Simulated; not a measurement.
# Sn(NCS)H3 (CH3NSSn): removing an electron

Aim: the energy of removing an electron for Sn(NCS)H3 (CH3NSSn), by energy differences, and how well orbital energies stand in for it.

The runs use an electronic-structure code, Gaussian basis; as each input shows.

The runs, in order: charge +1 doublet, at the geometry of the singlet (PBE0-D4/def2-TZVP, PBE-D4/def2-TZVP, r2SCAN-D4/def2-TZVP, LC-ωPBE(0.10)/def2-TZVP, LC-ωPBE(0.15)/def2-TZVP, LC-ωPBE(0.20)/def2-TZVP, LC-ωPBE(0.30)/def2-TZVP); charge +1 doublet, relaxed (PBE0-D4/def2-TZVP, PBE-D4/def2-TZVP); the starting singlet's energies come from earlier runs.

3 further runs of the same task are left out: 1 that didn't finish, 2 set aside as unsound or not needed. Runs told in other sessions of the task aren't counted.

## 1. The geometry

The singlet was relaxed beforehand with PBE0-D4/def2-SVP.

7 atoms, charge 0, spin multiplicity 1.

Atoms are counted from 1 here; the program's logs count them from 0.

Bond lengths: Sn1–N2 2.034 Å, Sn1–H5 1.704 Å, Sn1–H6 1.704 Å, Sn1–H7 1.704 Å, N2–C3 1.192 Å, C3–S4 1.584 Å. Angles: N2–Sn1–H5 105.2°, N2–Sn1–H6 105.2°, N2–Sn1–H7 105.2°, H5–Sn1–H6 113.4°, H5–Sn1–H7 113.4°, H6–Sn1–H7 113.4°, Sn1–N2–C3 179.0°, N2–C3–S4 179.9°.

Sn takes a core potential in the def2 sets. No spin-orbit coupling is included.

## 2. Charge +1 doublet at the fixed geometry, first pass, PBE0-D4/def2-SVP

File in.yaml:

```yaml
crystal:
  periodic: [false, false, false]
  atoms:
    - {symbol: Sn, position_ang: [-0.002236, -0.002465, -1.246872]}
    - {symbol: N, position_ang: [-0.005894, 0.015660, 0.787521]}
    - {symbol: C, position_ang: [0.001832, 0.007340, 1.979438]}
    - {symbol: S, position_ang: [0.010998, -0.001986, 3.563264]}
    - {symbol: H, position_ang: [1.643006, -0.002332, -1.691979]}
    - {symbol: H, position_ang: [-0.826973, 1.415996, -1.707628]}
    - {symbol: H, position_ang: [-0.820734, -1.432213, -1.683734]}
basis:
  gaussian: {orbitals: def2-SVP}
total_charge: 1
magnetization: {spin_polarized: true, initial_magnetization: 1}
hamiltonian: {xc: pbe0, dispersion: d4}
output: {orbitals: {seedname: orbitals}}
```

On the command line:

```bash
dft run in.yaml --threads 4 --pin off --events-out ev --progress --plain --max-ram 3916MiB
```

The log of the run:

```text
Functional definition: PBE0
  name "PBE0"
  cite "Adamo & Barone, J. Chem. Phys. 110, 6158 (1999) doi:10.1063/1.478522"
  cite "Perdew, Burke & Ernzerhof, Phys. Rev. Lett. 77, 3865 (1996) doi:10.1103/PhysRevLett.77.3865"
  parent pbe
  parameter a = 0.25
  parameter kappa = 0.804
  parameter beta = 0.06672455060314922
  exchange = (1 - a)*pbe_x(kappa = kappa, mu = beta*pi^2/3) + a*exact_x
  correlation = pbe_c(beta = beta)
943 factors; integrals over basis functions are off by at most 1.1e-3 eV
mean field evaluation 1: about -19203.3892 eV, gradient 5.8e1 eV
mean field evaluation 2: about -19065.2405 eV, gradient 1.3e2 eV
mean field evaluation 4: about -19216.8771 eV, gradient 2.3e1 eV
mean field evaluation 8: about -19220.8603 eV, gradient 5.1e-1 eV
mean field evaluation 16: about -19220.9720 eV, gradient 7.6e-3 eV
mean field evaluation 32: about -19220.9611 eV, gradient 9.4e-1 eV
mean field -19220.97209775 eV, -706.3576961493 hartree, gradient 9.8e-6 eV, S^2 0.772440; 2 other end points of the search recorded, 0 dependent functions left out
reference -19220.97212683 eV, -706.3576972182 hartree; 27, 26 occupied and 60, 61 virtual orbitals, 943 factors
Total energy: -19221.09382431 eV, -706.3621695180 hartree
```

It took 13 s on 4 threads of Intel Xeon at 2.50GHz, shared host.

From the report: HOMO -13.41 eV, LUMO -11.18 eV (over both spins); ⟨S²⟩ 0.772 (pure: 0.75).

## 3. Charge +1 doublet at the fixed geometry, PBE0-D4/def2-TZVP

start.molden holds the orbitals of an earlier run on this state, given as this run's starting guess.

Changes to in.yaml since step 2:

```diff
@@ -11,3 +11,3 @@
 basis:
-  gaussian: {orbitals: def2-SVP}
+  gaussian: {orbitals: def2-TZVP, initial_orbitals: start.molden}
 total_charge: 1
@@ -15,2 +15,3 @@
 hamiltonian: {xc: pbe0, dispersion: d4}
+scf: {omitted_lower_state_checks: [starts]}
 output: {orbitals: {seedname: orbitals}}
```

The command is unchanged.

The log of the run:

```text
Functional definition: PBE0
  name "PBE0"
  cite "Adamo & Barone, J. Chem. Phys. 110, 6158 (1999) doi:10.1063/1.478522"
  cite "Perdew, Burke & Ernzerhof, Phys. Rev. Lett. 77, 3865 (1996) doi:10.1103/PhysRevLett.77.3865"
  parent pbe
  parameter a = 0.25
  parameter kappa = 0.804
  parameter beta = 0.06672455060314922
  exchange = (1 - a)*pbe_x(kappa = kappa, mu = beta*pi^2/3) + a*exact_x
  correlation = pbe_c(beta = beta)
these checks for a lower state are left out or cut short: starts
1199 factors; their error is unknown
mean field evaluation 1: about -19225.4694 eV, gradient 8.6e1 eV
mean field evaluation 2: about -19227.7769 eV, gradient 2.5e0 eV
mean field evaluation 4: about -19227.9115 eV, gradient 1.8e-1 eV
mean field evaluation 8: about -19227.9116 eV, gradient 1.8e-5 eV
mean field -19227.91163625 eV, -706.6127194855 hartree, gradient 4.5e-6 eV, S^2 0.773813; 0 other end points of the search recorded, 0 dependent functions left out
reference -19227.91167464 eV, -706.6127208965 hartree; 27, 26 occupied and 140, 141 virtual orbitals, 1199 factors
Total energy: -19228.03337212 eV, -706.6171931963 hartree
Checks for a lower state left out: starts
```

It took 12 s on 4 threads of Intel Xeon at 2.50GHz, shared host; peak memory 0.73 GiB.

Report: HOMO -13.38 eV, LUMO -11.05 eV (over both spins); ⟨S²⟩ 0.774 (pure: 0.75).

## 4. Charge +1 doublet at the fixed geometry, PBE-D4/def2-TZVP

Changes to in.yaml since step 3:

```diff
@@ -14,3 +14,3 @@
 magnetization: {spin_polarized: true, initial_magnetization: 1}
-hamiltonian: {xc: pbe0, dispersion: d4}
+hamiltonian: {xc: pbe, dispersion: d4}
 scf: {omitted_lower_state_checks: [starts]}
```

Same command.

The log of the run:

```text
Functional definition: PBE
  name "PBE"
  cite "Perdew, Burke & Ernzerhof, Phys. Rev. Lett. 77, 3865 (1996) doi:10.1103/PhysRevLett.77.3865"
  parent pbe
  parameter kappa = 0.804
  parameter beta = 0.06672455060314922
  exchange = pbe_x(kappa = kappa, mu = beta*pi^2/3)
  correlation = pbe_c(beta = beta)
these checks for a lower state are left out or cut short: starts
1116 factors; their error is unknown
mean field evaluation 1: about -19226.7906 eV, gradient 7.3e0 eV
mean field evaluation 2: about -19226.9407 eV, gradient 2.8e-1 eV
mean field evaluation 4: about -19226.9344 eV, gradient 1.2e-1 eV
mean field evaluation 8: about -19226.9344 eV, gradient 4.0e-5 eV
mean field evaluation 16: about -19226.9344 eV, gradient 4.1e-5 eV
mean field -19226.93439930 eV, -706.5768066901 hartree, gradient 9.2e-6 eV, S^2 0.757750; 0 other end points of the search recorded, 0 dependent functions left out
reference -19226.93445054 eV, -706.5768085730 hartree; 27, 26 occupied and 140, 141 virtual orbitals, 1116 factors
Total energy: -19227.07686852 eV, -706.5820423372 hartree
Checks for a lower state left out: starts
```

It took 11 s on 4 threads of Intel Xeon at 2.50GHz, shared host.

From the report: HOMO -12.09 eV, LUMO -11.89 eV (over both spins); ⟨S²⟩ 0.758 (pure: 0.75).

## 5. Charge +1 doublet at the fixed geometry, r2SCAN-D4/def2-TZVP

Changes to in.yaml since step 4:

```diff
@@ -14,3 +14,3 @@
 magnetization: {spin_polarized: true, initial_magnetization: 1}
-hamiltonian: {xc: pbe, dispersion: d4}
+hamiltonian: {xc: r2scan, dispersion: d4}
 scf: {omitted_lower_state_checks: [starts]}
```

Same command.

The log of the run, cut to the lines that bear on the results:

```text
Functional definition: r2SCAN
  name "r2SCAN"
  cite "Furness, Kaplan, Ning, Perdew & Sun, J. Phys. Chem. Lett. 11, 8208 (2020) doi:10.1021/acs.jpclett.0c02405"
  cite "Furness, Kaplan, Ning, Perdew & Sun, J. Phys. Chem. Lett. 11, 9248 (2020) doi:10.1021/acs.jpclett.0c03077"
  parent r2scan
[...]
1116 factors; their error is unknown
[...]
mean field -19234.73461907 eV, -706.8634594795 hartree, gradient 5.5e-6 eV, S^2 0.772320; 0 other end points of the search recorded, 0 dependent functions left out
reference -19234.73463668 eV, -706.8634601266 hartree; 27, 26 occupied and 140, 141 virtual orbitals, 1116 factors
Total energy: -19234.76843036 eV, -706.8647020214 hartree
Checks for a lower state left out: starts
```

Wall time 25 s (4 threads of Intel Xeon at 2.50GHz, shared host).

From the report: HOMO -12.42 eV, LUMO -11.72 eV (over both spins); ⟨S²⟩ 0.772 (pure: 0.75).

## 6. Charge +1 doublet at the fixed geometry, LC-ωPBE(0.10)/def2-TZVP

Changes to in.yaml since step 5:

```diff
@@ -14,3 +14,3 @@
 magnetization: {spin_polarized: true, initial_magnetization: 1}
-hamiltonian: {xc: r2scan, dispersion: d4}
+hamiltonian: {xc: {name: LC-wPBE, parameters: {omega: 0.1/bohr}}}
 scf: {omitted_lower_state_checks: [starts]}
```

Launched as before.

The log of the run, cut to the lines that bear on the results:

```text
Functional definition: LC-wPBE
  name "LC-wPBE"
  cite "Vydrov & Scuseria, J. Chem. Phys. 125, 234109 (2006) doi:10.1063/1.2409292"
  cite "Heyd & Scuseria, J. Chem. Phys. 120, 7274 (2004) doi:10.1063/1.1668634"
  cite "Ernzerhof & Perdew, J. Chem. Phys. 109, 3313 (1998) doi:10.1063/1.476928"
  cite "Perdew, Burke & Ernzerhof, Phys. Rev. Lett. 77, 3865 (1996) doi:10.1103/PhysRevLett.77.3865"
  parent pbe
[...]
  with omega = 0.1/bohr from the input
[...]
1116 factors; their error is unknown
76 factors; integrals over basis functions are off by at most 5.0e-6 eV
[...]
mean field -19228.32466816 eV, -706.6278981283 hartree, gradient 6.3e-6 eV, S^2 0.759650; 0 other end points of the search recorded, 0 dependent functions left out
reference -19228.32466833 eV, -706.6278981344 hartree; 27, 26 occupied and 140, 141 virtual orbitals, 1116 factors
Total energy: -19228.32466833 eV, -706.6278981344 hartree
Checks for a lower state left out: starts
```

Wall time 21 s (4 threads of Intel Xeon at 2.50GHz, shared host).

Report: HOMO -13.58 eV, LUMO -10.58 eV (over both spins); ⟨S²⟩ 0.760 (pure: 0.75).

## 7. Charge +1 doublet at the fixed geometry, LC-ωPBE(0.15)/def2-TZVP

Changes to in.yaml since step 6:

```diff
@@ -14,3 +14,3 @@
 magnetization: {spin_polarized: true, initial_magnetization: 1}
-hamiltonian: {xc: {name: LC-wPBE, parameters: {omega: 0.1/bohr}}}
+hamiltonian: {xc: {name: LC-wPBE, parameters: {omega: 0.15/bohr}}}
 scf: {omitted_lower_state_checks: [starts]}
```

The command is unchanged.

The log of the run, cut to the lines that bear on the results:

```text
Functional definition: LC-wPBE
  name "LC-wPBE"
  cite "Vydrov & Scuseria, J. Chem. Phys. 125, 234109 (2006) doi:10.1063/1.2409292"
  cite "Heyd & Scuseria, J. Chem. Phys. 120, 7274 (2004) doi:10.1063/1.1668634"
  cite "Ernzerhof & Perdew, J. Chem. Phys. 109, 3313 (1998) doi:10.1063/1.476928"
  cite "Perdew, Burke & Ernzerhof, Phys. Rev. Lett. 77, 3865 (1996) doi:10.1103/PhysRevLett.77.3865"
  parent pbe
[...]
  with omega = 0.15/bohr from the input
[...]
1116 factors; their error is unknown
124 factors; integrals over basis functions are off by at most 5.2e-5 eV
[...]
mean field -19228.65095311 eV, -706.6398888789 hartree, gradient 5.1e-6 eV, S^2 0.762482; 0 other end points of the search recorded, 0 dependent functions left out
reference -19228.65095317 eV, -706.6398888814 hartree; 27, 26 occupied and 140, 141 virtual orbitals, 1116 factors
Total energy: -19228.65095317 eV, -706.6398888814 hartree
Checks for a lower state left out: starts
```

Wall time 17 s (4 threads of Intel Xeon at 2.50GHz, shared host).

HOMO -14.21 eV, LUMO -10.12 eV (over both spins); ⟨S²⟩ 0.762 (pure: 0.75).

## 8. Charge +1 doublet at the fixed geometry, LC-ωPBE(0.20)/def2-TZVP

Changes to in.yaml since step 7:

```diff
@@ -14,3 +14,3 @@
 magnetization: {spin_polarized: true, initial_magnetization: 1}
-hamiltonian: {xc: {name: LC-wPBE, parameters: {omega: 0.15/bohr}}}
+hamiltonian: {xc: {name: LC-wPBE, parameters: {omega: 0.2/bohr}}}
 scf: {omitted_lower_state_checks: [starts]}
```

The command is unchanged.

The log of the run, cut to the lines that bear on the results:

```text
Functional definition: LC-wPBE
  name "LC-wPBE"
  cite "Vydrov & Scuseria, J. Chem. Phys. 125, 234109 (2006) doi:10.1063/1.2409292"
  cite "Heyd & Scuseria, J. Chem. Phys. 120, 7274 (2004) doi:10.1063/1.1668634"
  cite "Ernzerhof & Perdew, J. Chem. Phys. 109, 3313 (1998) doi:10.1063/1.476928"
  cite "Perdew, Burke & Ernzerhof, Phys. Rev. Lett. 77, 3865 (1996) doi:10.1103/PhysRevLett.77.3865"
  parent pbe
[...]
  with omega = 0.2/bohr from the input
[...]
1116 factors; their error is unknown
161 factors; integrals over basis functions are off by at most 2.9e-5 eV
[...]
mean field -19229.02245291 eV, -706.6535412449 hartree, gradient 4.4e-6 eV, S^2 0.766253; 0 other end points of the search recorded, 0 dependent functions left out
reference -19229.02245295 eV, -706.6535412462 hartree; 27, 26 occupied and 140, 141 virtual orbitals, 1116 factors
Total energy: -19229.02245295 eV, -706.6535412462 hartree
Checks for a lower state left out: starts
```

Wall time 9 s (4 threads of Intel Xeon at 2.50GHz, shared host).

HOMO -14.73 eV, LUMO -9.72 eV (over both spins); ⟨S²⟩ 0.766 (pure: 0.75).

[end of part 1 of 2]
